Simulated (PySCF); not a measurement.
**r2SCAN/def2-TZVP (core potential) run of IBr (iodine monobromide)**

What is the vertical singlet–triplet gap of IBr (iodine monobromide) at r2SCAN/def2-TZVP (core potential)? 

Program for the calculation: PySCF 2.14.0.

2 further runs of the same task are left out: 2 set aside as unsound or not needed.

**What was measured.**

From NIST CCCBDB, for the gas: dipole moment 0.74 D.

How close the calculation comes is told below.

## (1) Starting point

IBr: 2 atoms, total charge 0, spin state singlet. As SMILES, `BrI`. The coordinates come from a PBE0-D4/def2-TZVP relaxation.

Bond lengths: Br1–I2 2.464 Å.

## (2) The energy at r2SCAN/def2-TZVP (core potential)

Input file job.py:

```python
# iodine monobromide
from pyscf import gto, dft

molecule = gto.Mole()
molecule.atom = '''
Br     0.000000     0.000000    -0.005461
I      0.000000     0.000000     4.650351
'''
molecule.verbose = 3
molecule.max_memory = 1860
molecule.unit = 'bohr'
molecule.basis = 'def2-tzvp'
molecule.ecp = {'I': 'def2-svp'}
molecule.build()

myscf = dft.RKS(molecule)
myscf.xc = 'r2scan'
myscf.conv_tol = 1e-10
myscf.grids.level = 5
myscf.kernel()
if not myscf.converged:
    myscf = myscf.newton().run(myscf.mo_coeff, myscf.mo_occ)

energy = myscf.e_tot
print(f'total energy: {energy:.8f} hartree')
```

Run with:

```console
OMP_NUM_THREADS=1 python job.py
```

What it wrote:

```text
converged SCF energy = -2871.96862907883
total energy: -2871.96862908 hartree
```

Wall time 29 s (1 thread of Arm Neoverse N1, shared host); peak memory 0.5 GiB.

## (3) The triplet at the same level

Input file run.py:

```python
from pyscf import gto, dft

mol = gto.Mole()
mol.atom = 'Br 0.000000 -0.000000 -0.002890; I -0.000000 0.000000 2.460860'
mol.ecp = {'I': 'def2-svp'}
mol.spin = 2
mol.basis = 'def2-tzvp'
mol.max_memory = 1860
mol.verbose = 3
mol.build()

mf = dft.UKS(mol)
mf.xc = 'r2scan'
mf.grids.level = 5
mf.conv_tol = 1e-10
mf.kernel()
if not mf.converged:
    mf = mf.newton().run(mf.mo_coeff, mf.mo_occ)

e_final = mf.e_tot
print('E(%s) = %.9f' % ('R2SCAN', e_final))
```

Run with:

```console
OMP_NUM_THREADS=1 python run.py
```

What it wrote:

```text
WARN: HOMO -0.625754295825618 >= LUMO -0.632102895175089

WARN: HOMO -0.139749187988287 >= LUMO -0.185065697130696

WARN: HOMO -0.161552479008165 >= LUMO -0.205588378133549

WARN: HOMO -0.182012690439225 >= LUMO -0.234677656677875

WARN: HOMO -0.181240905918728 >= LUMO -0.23123572778427

WARN: HOMO -0.179798852138668 >= LUMO -0.228508115332196

WARN: HOMO -0.179960093052485 >= LUMO -0.227976341542301

WARN: HOMO -0.180226234920563 >= LUMO -0.228106124360106

WARN: HOMO -0.180143934239589 >= LUMO -0.228039178882391

WARN: HOMO -0.180146823646589 >= LUMO -0.228056374350225

WARN: HOMO -0.18015330206974 >= LUMO -0.228065403737567

WARN: HOMO -0.180151589673944 >= LUMO -0.228065204997825

WARN: HOMO -0.180152261377268 >= LUMO -0.228066032943529

WARN: HOMO -0.18015205587452 >= LUMO -0.228065910160848

WARN: HOMO -0.180152052609632 >= LUMO -0.228065919103934

converged SCF energy = -2871.90027135368  <S^2> = 2.0063701  2S+1 = 3.0042438
E(R2SCAN) = -2871.900271354
```

Wall time 63 s (1 thread of Arm Neoverse N1, shared host); peak memory 0.52 GiB.

## (4) Outcome

At r2SCAN/def2-TZVP (core potential):

| quantity | value |
| --- | --- |
| singlet: total energy | -2871.96863 Eh |
| singlet: dipole moment | 0.69 D |
| singlet: HOMO energy | -6.76 eV |
| singlet: LUMO energy | -4.35 eV |
| singlet: HOMO–LUMO gap | 2.41 eV |
| triplet: total energy | -2871.90027 Eh |
| triplet: dipole moment | 0.87 D |
| triplet: HOMO energy (highest over α and β) | -4.90 eV |
| triplet: ⟨S²⟩ | 2.006 |
| vertical energy of the triplet above the singlet | 1.860 eV |

**Reading.** At this shape the triplet lies 1.86 eV (179 kJ/mol) above the singlet. At r2SCAN/def2-TZVP: The measured dipole moment is 0.74 D (NIST CCCBDB); the computed value is 0.05 D (7 %) too low.
